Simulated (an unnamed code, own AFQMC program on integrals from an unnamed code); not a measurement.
# GeH₄+ (doublet): AFQMC on the coupled-cluster ladder at scale of all distances = 1.744, 6-31G

Aim: compute GeH₄+ (doublet) with auxiliary-field quantum Monte Carlo on the same integrals as coupled cluster, and set the energies side by side.

Method: 6-31G, frozen cores; program: unnamed code, Gaussian basis, and an in-house AFQMC program on its integrals; all values are calculated.

Plan: Full CI; PBE (unrestricted); r2SCAN (unrestricted); PBE0 (unrestricted); B3LYP (unrestricted); CCSD(T) on ROHF; wB97M-V (unrestricted); B2PLYP (unrestricted); Full CI; Full CI (quartet); CCSDT(Q) on ROHF; CCSDTQ on ROHF; Phaseless AFQMC, CISD trial on ROHF; Phaseless AFQMC, single-determinant trial on ROHF; CCSD(T) on UHF; Full CI; CCSDT(Q) on UHF; Phaseless AFQMC, CISD trial on UHF; Phaseless AFQMC, single-determinant trial on UHF.

8 further runs of the same task are left out: 1 for a known fault of the program, 7 that didn't finish.

### 1 The geometry

The geometry derives from a PBE0/def2-TZVP stationary point (not a proven minimum). All distances are scaled together. No spin-orbit coupling is included. The filled d shell of Ge may be among the frozen orbitals whatever the setting's name suggests; the logs give the count.

5 atoms, charge 1, spin multiplicity 2.

Atoms are counted from 1 here; the program's logs count them from 0.

No contacts short enough for the rule that draws bonds.

Geometry (Å):

| atom | x (Å) | y (Å) | z (Å) |
| --- | --- | --- | --- |
| Ge1 | 0.0000 | 0.0000 | 0.0000 |
| H2 | 0.9789 | 1.8032 | 1.8008 |
| H3 | -0.9938 | -1.7958 | 1.8000 |
| H4 | -0.9753 | 1.7977 | -1.8082 |
| H5 | 0.9902 | -1.8051 | -1.7927 |

### 2 Full CI

The input, in.yaml:

```yaml
crystal:
  periodic: [false, false, false]
  atoms:
    - {symbol: Ge, position_ang: [0.000000, 0.000000, 0.000000]}
    - {symbol: H, position_ang: [0.978913, 1.803166, 1.800839]}
    - {symbol: H, position_ang: [-0.993841, -1.795779, 1.800043]}
    - {symbol: H, position_ang: [-0.975286, 1.797745, -1.808211]}
    - {symbol: H, position_ang: [0.990214, -1.805132, -1.792671]}
basis:
  gaussian: {orbitals: 6-31G}
total_charge: 1
magnetization: {spin_polarized: false, initial_magnetization: 1}
correlation: {method: fci, electrons: outside_noble_gas}
```

Run with:

```console
dft run in.yaml --threads 1 --pin off --events-out ev --progress --plain --max-ram 16896MiB --backend cuda --devices 0, --max-vram 18GiB
```

Standard output, shortened:

```text
Functional definition: HF
  name "HF"
  cite "Fock, Z. Phys. 61, 126 (1930) doi:10.1007/BF01340294"
  parent pbe
[...]
608 factors; integrals over basis functions are off by at most 7.3e-8 eV
[...]
mean field -56505.61331103 eV, -2076.5429883002 hartree, gradient 1.1e-6 eV, S^2 0.750000; 10 other end points of the search recorded, 0 dependent functions left out
[...]
determinant -56504.28931406 eV, -2076.4943323087 hartree, with singles and doubles -56510.47862815 eV, -2076.7217854065 hartree
determinant -56503.88889682 eV, -2076.4796172466 hartree, with singles and doubles -56510.94362763 eV, -2076.7388738221 hartree
determinant -56504.28931406 eV, -2076.4943323087 hartree, with singles and doubles -56511.10455777 eV, -2076.7447878955 hartree
determinant -56503.88889682 eV, -2076.4796172466 hartree, with no singles and doubles
unrestricted determinant -56507.16849776 eV, -2076.6001403581 hartree, S^2 2.8095
14 core orbitals not correlated: weight in the atoms' cores, before any rotation towards them, 1.000 or more for the frozen orbitals, at most 0.000 for the correlated occupied ones
reference -56504.28931406 eV, -2076.4943323087 hartree; 4, 3 occupied and 19, 20 virtual orbitals, 608 factors
state -56512.07404393 eV, -2076.7804158550 hartree
Total energy: -56512.07404393 eV, -2076.7804158550 hartree
```

It took 35 s on 1 × NVIDIA H100 80GB HBM3 with 1 thread of AMD EPYC 7R13 (Zen 3), shared host; peak host memory 1.5 GiB.

From the report: 3,921,185 determinants, symmetry A1.

### 3 PBE (unrestricted)

Edit in.yaml of step 2 so:

```diff
@@ -11,3 +11,4 @@
 total_charge: 1
-magnetization: {spin_polarized: false, initial_magnetization: 1}
-correlation: {method: fci, electrons: outside_noble_gas}
+magnetization: {spin_polarized: true, initial_magnetization: 1}
+hamiltonian: {xc: {name: PBE}}
+output: {orbitals: {seedname: orbitals}}
```

Run with:

```console
dft run in.yaml --threads 1 --pin off --events-out ev --progress --plain --max-ram 5632MiB --backend cpu
```

Standard output, shortened:

```text
Functional definition: PBE
  name "PBE"
  cite "Perdew, Burke & Ernzerhof, Phys. Rev. Lett. 77, 3865 (1996) doi:10.1103/PhysRevLett.77.3865"
  parent pbe
[...]
390 factors; integrals over basis functions are off by at most 4.8e-4 eV
[...]
mean field -56545.74806750 eV, -2078.0179133960 hartree, gradient 2.5e-5 eV, S^2 1.933670; 22 other end points of the search recorded, 0 dependent functions left out
reference -56545.74810822 eV, -2078.0179148923 hartree; 18, 17 occupied and 19, 20 virtual orbitals, 390 factors
Total energy: -56545.74810822 eV, -2078.0179148923 hartree
```

Wall time 7.5 s (1 thread of AMD EPYC 7R13 (Zen 3), shared host); peak memory 1.5 GiB.

From the report: ⟨S²⟩ of the determinant 1.934 (pure doublet: 0.75). The determinant is far from a pure spin state, so its energy mixes those of several spin states (harmless only where they are near-degenerate, as at dissociation).

### 4 r2SCAN (unrestricted)

Edit in.yaml of step 3 so:

```diff
@@ -12,3 +12,2 @@
 magnetization: {spin_polarized: true, initial_magnetization: 1}
-hamiltonian: {xc: {name: PBE}}
-output: {orbitals: {seedname: orbitals}}
+hamiltonian: {xc: {name: r2SCAN}}
```

Same command.

Standard output, shortened:

```text
Functional definition: r2SCAN
  name "r2SCAN"
  cite "Furness, Kaplan, Ning, Perdew & Sun, J. Phys. Chem. Lett. 11, 8208 (2020) doi:10.1021/acs.jpclett.0c02405"
  cite "Furness, Kaplan, Ning, Perdew & Sun, J. Phys. Chem. Lett. 11, 9248 (2020) doi:10.1021/acs.jpclett.0c03077"
  parent r2scan
[...]
390 factors; integrals over basis functions are off by at most 4.8e-4 eV
[...]
mean field -56553.70030465 eV, -2078.3101527208 hartree, gradient 1.0e-5 eV, S^2 2.074747; 16 other end points of the search recorded, 0 dependent functions left out
reference -56553.70031768 eV, -2078.3101532000 hartree; 18, 17 occupied and 19, 20 virtual orbitals, 390 factors
Total energy: -56553.70031768 eV, -2078.3101532000 hartree
```

Run time: 13 s. Hardware: 1 thread of AMD EPYC 7R13 (Zen 3), shared host; peak memory 1.5 GiB.

From the report: ⟨S²⟩ of the determinant 2.075 (pure doublet: 0.75). The determinant is far from a pure spin state, so its energy mixes those of several spin states (harmless only where they are near-degenerate, as at dissociation).

### 5 PBE0 (unrestricted)

Edit in.yaml of step 4 so:

```diff
@@ -12,2 +12,3 @@
 magnetization: {spin_polarized: true, initial_magnetization: 1}
-hamiltonian: {xc: {name: r2SCAN}}
+hamiltonian: {xc: {name: PBE0}}
+output: {orbitals: {seedname: orbitals}}
```

The command is unchanged.

Standard output, shortened:

```text
Functional definition: PBE0
  name "PBE0"
  cite "Adamo & Barone, J. Chem. Phys. 110, 6158 (1999) doi:10.1063/1.478522"
  cite "Perdew, Burke & Ernzerhof, Phys. Rev. Lett. 77, 3865 (1996) doi:10.1103/PhysRevLett.77.3865"
  parent pbe
[...]
390 factors; integrals over basis functions are off by at most 4.8e-4 eV
[...]
mean field -56547.12155170 eV, -2078.0683880094 hartree, gradient 6.9e-6 eV, S^2 2.174848; 10 other end points of the search recorded, 0 dependent functions left out
reference -56547.12158297 eV, -2078.0683891585 hartree; 18, 17 occupied and 19, 20 virtual orbitals, 390 factors
Total energy: -56547.12158297 eV, -2078.0683891585 hartree
```

It took 4.8 s on 1 thread of AMD EPYC 7R13 (Zen 3), shared host; peak memory 1.5 GiB.

From the report: ⟨S²⟩ of the determinant 2.175 (pure doublet: 0.75). The determinant is far from a pure spin state, so its energy mixes those of several spin states (harmless only where they are near-degenerate, as at dissociation).

### 6 B3LYP (unrestricted)

Edit in.yaml of step 5 so:

```diff
@@ -12,3 +12,2 @@
 magnetization: {spin_polarized: true, initial_magnetization: 1}
-hamiltonian: {xc: {name: PBE0}}
-output: {orbitals: {seedname: orbitals}}
+hamiltonian: {xc: {name: B3LYP}}
```

Launched as before.

Standard output, shortened:

```text
Functional definition: B3LYP
  name "B3LYP"
  cite "Stephens, Devlin, Chabalowski & Frisch, J. Phys. Chem. 98, 11623 (1994) doi:10.1021/j100096a001"
  cite "Becke, Phys. Rev. A 38, 3098 (1988) doi:10.1103/PhysRevA.38.3098"
  cite "Lee, Yang & Parr, Phys. Rev. B 37, 785 (1988) doi:10.1103/PhysRevB.37.785"
  cite "Vosko, Wilk & Nusair, Can. J. Phys. 58, 1200 (1980) doi:10.1139/p80-159"
[...]
390 factors; integrals over basis functions are off by at most 4.8e-4 eV
[...]
mean field -56555.91470785 eV, -2078.3915305378 hartree, gradient 1.4e-5 eV, S^2 2.035839; 12 other end points of the search recorded, 0 dependent functions left out
reference -56555.91496612 eV, -2078.3915400290 hartree; 18, 17 occupied and 19, 20 virtual orbitals, 390 factors
Total energy: -56555.91496612 eV, -2078.3915400290 hartree
```

It took 7.5 s on 1 thread of AMD EPYC 7R13 (Zen 3), shared host; peak memory 1.5 GiB.

From the report: ⟨S²⟩ of the determinant 2.036 (pure doublet: 0.75). The determinant is far from a pure spin state, so its energy mixes those of several spin states (harmless only where they are near-degenerate, as at dissociation).

### 7 CCSD(T) on ROHF

Edit in.yaml of step 6 so:

```diff
@@ -11,3 +11,3 @@
 total_charge: 1
-magnetization: {spin_polarized: true, initial_magnetization: 1}
-hamiltonian: {xc: {name: B3LYP}}
+magnetization: {spin_polarized: false, initial_magnetization: 1}
+correlation: {method: ccsd_t, electrons: outside_noble_gas, hamiltonian_folder: ham}
```

Run with:

```console
dft run in.yaml --threads 1 --pin off --events-out ev --progress --plain --max-ram 16896MiB --backend cuda --devices 0, --max-vram 18GiB
```

Standard output, shortened:

```text
Functional definition: HF
  name "HF"
  cite "Fock, Z. Phys. 61, 126 (1930) doi:10.1007/BF01340294"
  parent pbe
[...]
390 factors; integrals over basis functions are off by at most 4.8e-4 eV
[...]
mean field -56505.61330585 eV, -2076.5429881097 hartree, gradient 2.7e-6 eV, S^2 0.750000; 12 other end points of the search recorded, 0 dependent functions left out
[...]
determinant -56505.61330585 eV, -2076.5429881097 hartree, with singles and doubles -56511.07517043 eV, -2076.7437079307 hartree
determinant -56504.53864811 eV, -2076.5034951661 hartree, with singles and doubles -56510.98836533 eV, -2076.7405179022 hartree
determinant -56504.53864804 eV, -2076.5034951634 hartree, with singles and doubles -56510.98835998 eV, -2076.7405177054 hartree
determinant -56504.28931339 eV, -2076.4943322842 hartree, with singles and doubles -56510.47857902 eV, -2076.7217836007 hartree
[...]
determinant -56503.88889455 eV, -2076.4796171634 hartree, with no singles and doubles
determinant -56503.88889455 eV, -2076.4796171634 hartree, with singles and doubles -56510.94353394 eV, -2076.7388703789 hartree
determinant -56503.88889455 eV, -2076.4796171634 hartree, with no singles and doubles
[...]
unrestricted determinant -56510.57443467 eV, -2076.7253062309 hartree, S^2 2.5096
14 core orbitals not correlated: weight in the atoms' cores, before any rotation towards them, 1.000 or more for the frozen orbitals, at most 0.000 for the correlated occupied ones
reference -56505.61330585 eV, -2076.5429881097 hartree; 4, 3 occupied and 19, 20 virtual orbitals, 390 factors
second order -3.35598367 eV of doubles, -0.00284588 eV of singles
cycle   1  -3.93562866 eV  change    -1.2e0 eV  update   2.0e-1
[...]
cycle 189  -5.82736558 eV  change   -6.9e-6 eV  update   5.4e-6
perturbative correction -0.63601581 eV, -0.0233731500 hartree
WARN: these amplitudes may be one of several solutions (largest doubles amplitude 0.38, level shift 2.00 eV)
Total energy: -56512.07668724 eV, -2076.7805129946 hartree
```

It took 55 s on 1 × NVIDIA H100 80GB HBM3 with 1 thread of AMD EPYC 7R13 (Zen 3), shared host; peak host memory 1.5 GiB.

From the report: correlation -6.4634 eV; T1 0.292; largest double amplitude 0.38. The report flags that the cluster equations may have other roots.

This run also writes the integrals to the folder ham.

### 8 wB97M-V (unrestricted)

Edit in.yaml of step 7 so:

```diff
@@ -11,3 +11,4 @@
 total_charge: 1
-magnetization: {spin_polarized: false, initial_magnetization: 1}
-correlation: {method: ccsd_t, electrons: outside_noble_gas, hamiltonian_folder: ham}
+magnetization: {spin_polarized: true, initial_magnetization: 1}
+hamiltonian: {xc: {name: wB97M-V}}
+output: {orbitals: {seedname: orbitals}}
```

Run with:

```console
dft run in.yaml --threads 1 --pin off --events-out ev --progress --plain --max-ram 5632MiB --backend cpu
```

Standard output, shortened:

```text
Functional definition: wB97M-V
  name "wB97M-V"
  cite "Mardirossian & Head-Gordon, J. Chem. Phys. 144, 214110 (2016) doi:10.1063/1.4952647"
  cite "Becke, J. Chem. Phys. 107, 8554 (1997) doi:10.1063/1.475007"
  cite "Vydrov & Van Voorhis, J. Chem. Phys. 133, 244103 (2010) doi:10.1063/1.3521275"
  # Of w^i u^j: cxij and so on, Table III.
[...]
  gx(w, u) = 1 - cx + cx01*u + cx10*w
  gss(w, u) = css00 + css04*u^4 + css10*w + css20*w^2 + css43*w^4*u^3
  gos(w, u) = cos00 + cos10*w + (cos20 + cos21*u)*w^2 + (cos60 + cos61*u)*w^6
[...]
      + integral(e_c_pw_mod_opposite_spin*gos(b97_w_opposite, b97_u_opposite)) + vv10(b, c)
390 factors; integrals over basis functions are off by at most 4.8e-4 eV
115 factors; integrals over basis functions are off by at most 4.8e-5 eV
[...]
mean field -56550.40587741 eV, -2078.1890847529 hartree, gradient 1.4e-6 eV, S^2 2.212487; 9 other end points of the search recorded, 0 dependent functions left out
reference -56550.40591787 eV, -2078.1890862398 hartree; 18, 17 occupied and 19, 20 virtual orbitals, 390 factors
Total energy: -56550.40591787 eV, -2078.1890862398 hartree
```

It took 22 s on 1 thread of AMD EPYC 7R13 (Zen 3), shared host; peak memory 1.5 GiB.

From the report: ⟨S²⟩ of the determinant 2.212 (pure doublet: 0.75). The determinant is far from a pure spin state, so its energy mixes those of several spin states (harmless only where they are near-degenerate, as at dissociation).

### 9 B2PLYP (unrestricted)

Edit in.yaml of step 8 so:

```diff
@@ -12,3 +12,3 @@
 magnetization: {spin_polarized: true, initial_magnetization: 1}
-hamiltonian: {xc: {name: wB97M-V}}
-output: {orbitals: {seedname: orbitals}}
+hamiltonian: {xc: {name: B2PLYP}}
+correlation: {electrons: outside_noble_gas}
```

The command is unchanged.

Standard output, shortened:

```text
Functional definition: B2PLYP
  name "B2PLYP"
  cite "Grimme, J. Chem. Phys. 124, 034108 (2006) doi:10.1063/1.2148954"
  cite "Becke, Phys. Rev. A 38, 3098 (1988) doi:10.1103/PhysRevA.38.3098"
  cite "Lee, Yang & Parr, Phys. Rev. B 37, 785 (1988) doi:10.1103/PhysRevB.37.785"
[...]
390 factors; integrals over basis functions are off by at most 4.8e-4 eV
[...]
mean field -56542.46435795 eV, -2077.8972392957 hartree, gradient 1.5e-6 eV, S^2 2.311955; 12 other end points of the search recorded, 0 dependent functions left out
14 core orbitals not correlated: weight in the atoms' cores, before any rotation towards them, 1.000 or more for the frozen orbitals, at most 0.000 for the correlated occupied ones
reference -56542.46452386 eV, -2077.8972453929 hartree; 4, 3 occupied and 19, 20 virtual orbitals, 390 factors
second order -0.93283155 eV of doubles, -0.00000000 eV of singles
Total energy: -56542.71638838 eV, -2077.9065012433 hartree
```

Run time: 6 s. Hardware: 1 thread of AMD EPYC 7R13 (Zen 3), shared host; peak memory 1.5 GiB.

From the report: ⟨S²⟩ of the determinant 2.312 (pure doublet: 0.75). The determinant is far from a pure spin state, so its energy mixes those of several spin states (harmless only where they are near-degenerate, as at dissociation).

### 10 Full CI

The input, in.yaml:

```yaml
hamiltonian:
  integrals:
    folder: ../ham
correlation: {method: fci}
```

Run with:

```console
dft run in.yaml --threads 1 --pin off --events-out ev --progress --plain --max-ram 16896MiB --backend cuda --devices 0, --max-vram 18GiB
```

Standard output:

```text
Functional definition: HF
  name "HF"
  cite "Fock, Z. Phys. 61, 126 (1930) doi:10.1007/BF01340294"
  parent pbe
  exchange = exact_x
  correlation = 0
reference -56505.61330585 eV, -2076.5429881097 hartree; 4, 3 occupied and 19, 20 virtual orbitals, 390 factors
state -56512.07344870 eV, -2076.7803939807 hartree
Total energy: -56512.07344870 eV, -2076.7803939807 hartree
```

Run time: 30 s. Hardware: 1 × NVIDIA H100 80GB HBM3 with 1 thread of AMD EPYC 7R13 (Zen 3), shared host; peak host memory 1.5 GiB.

From the report: 15,682,205 determinants.

### 11 Full CI (quartet)

The input, in.yaml:

```yaml
crystal:
  periodic: [false, false, false]
  atoms:
    - {symbol: Ge, position_ang: [0.000000, 0.000000, 0.000000]}
    - {symbol: H, position_ang: [0.978913, 1.803166, 1.800839]}
    - {symbol: H, position_ang: [-0.993841, -1.795779, 1.800043]}
    - {symbol: H, position_ang: [-0.975286, 1.797745, -1.808211]}
    - {symbol: H, position_ang: [0.990214, -1.805132, -1.792671]}
basis:
  gaussian: {orbitals: 6-31G}
total_charge: 1
magnetization: {spin_polarized: false, initial_magnetization: 3}
correlation: {method: fci, electrons: outside_noble_gas}
```

Launched as before.

Standard output, shortened:

```text
Functional definition: HF
  name "HF"
  cite "Fock, Z. Phys. 61, 126 (1930) doi:10.1007/BF01340294"
  parent pbe
[...]
608 factors; integrals over basis functions are off by at most 7.3e-8 eV
[...]
mean field -56509.03798898 eV, -2076.6688428934 hartree, gradient 8.1e-6 eV, S^2 3.750000; 9 other end points of the search recorded, 0 dependent functions left out
[...]
determinant -56508.09414511 eV, -2076.6341572709 hartree, with singles and doubles -56511.71434100 eV, -2076.7671970158 hartree
determinant -56505.33472966 eV, -2076.5327506233 hartree, with singles and doubles -56509.39966676 eV, -2076.6821343065 hartree
determinant -56508.09414511 eV, -2076.6341572709 hartree, with singles and doubles -56511.71092299 eV, -2076.7670714065 hartree
unrestricted determinant -56510.48078388 eV, -2076.7218646280 hartree, S^2 4.5040
14 core orbitals not correlated: weight in the atoms' cores, before any rotation towards them, 1.000 or more for the frozen orbitals, at most 0.000 for the correlated occupied ones
reference -56508.09414511 eV, -2076.6341572709 hartree; 5, 2 occupied and 18, 21 virtual orbitals, 608 factors
state -56511.86179006 eV, -2076.7726156691 hartree
Total energy: -56511.86179006 eV, -2076.7726156691 hartree
```

Run time: 34 s. Hardware: 1 × NVIDIA H100 80GB HBM3 with 1 thread of AMD EPYC 7R13 (Zen 3), shared host; peak host memory 1.5 GiB.

From the report: 2,128,518 determinants, symmetry B2.

### 12 CCSDT(Q) on ROHF

Edit in.yaml of step 11 so:

```diff
@@ -11,3 +11,3 @@
 total_charge: 1
-magnetization: {spin_polarized: false, initial_magnetization: 3}
-correlation: {method: fci, electrons: outside_noble_gas}
+magnetization: {spin_polarized: false, initial_magnetization: 1}
+correlation: {method: ccsdt_q, electrons: outside_noble_gas}
```

Same command.

Standard output, shortened:

```text
Functional definition: HF
  name "HF"
  cite "Fock, Z. Phys. 61, 126 (1930) doi:10.1007/BF01340294"
  parent pbe
[...]
608 factors; integrals over basis functions are off by at most 7.3e-8 eV
[...]
mean field -56505.61331103 eV, -2076.5429883002 hartree, gradient 1.1e-6 eV, S^2 0.750000; 12 other end points of the search recorded, 0 dependent functions left out
[...]
determinant -56505.61331103 eV, -2076.5429883002 hartree, with singles and doubles -56511.07526633 eV, -2076.7437114550 hartree
determinant -56504.53865080 eV, -2076.5034952650 hartree, with singles and doubles -56510.98845496 eV, -2076.7405211959 hartree
determinant -56504.28931406 eV, -2076.4943323087 hartree, with singles and doubles -56510.47866161 eV, -2076.7217866360 hartree
determinant -56503.88889682 eV, -2076.4796172466 hartree, with singles and doubles -56510.94363629 eV, -2076.7388741403 hartree
[...]
determinant -56505.61331103 eV, -2076.5429883002 hartree, with singles and doubles -56511.44081535 eV, -2076.7571451339 hartree
determinant -56504.53865080 eV, -2076.5034952650 hartree, with singles and doubles -56511.34202713 eV, -2076.7535147335 hartree
determinant -56503.88889682 eV, -2076.4796172466 hartree, with no singles and doubles
unrestricted determinant -56510.57448781 eV, -2076.7253081841 hartree, S^2 2.5096
14 core orbitals not correlated: weight in the atoms' cores, before any rotation towards them, 1.000 or more for the frozen orbitals, at most 0.000 for the correlated occupied ones
reference -56505.61331103 eV, -2076.5429883002 hartree; 4, 3 occupied and 19, 20 virtual orbitals, 608 factors
second order -3.35608342 eV of doubles, -0.00284576 eV of singles
cycle   1  -3.93570383 eV  change    -1.2e0 eV  update   2.1e-1
[...]
cycle 104  -6.33555780 eV  change    6.7e-9 eV  update   1.8e-7
perturbative correction -0.09685371 eV, -0.0035593083 hartree
WARN: these amplitudes may be one of several solutions (largest doubles amplitude 0.55, level shift 2.00 eV)
Total energy: -56512.04572255 eV, -2076.7793750635 hartree
```

Wall time 60 s (1 × NVIDIA H100 80GB HBM3 with 1 thread of AMD EPYC 7R13 (Zen 3), shared host); peak host memory 1.5 GiB.

From the report: correlation -6.4324 eV; T1 0.160; largest double amplitude 0.55. The report flags that the cluster equations may have other roots.

(Continued in part 2 of 2.)
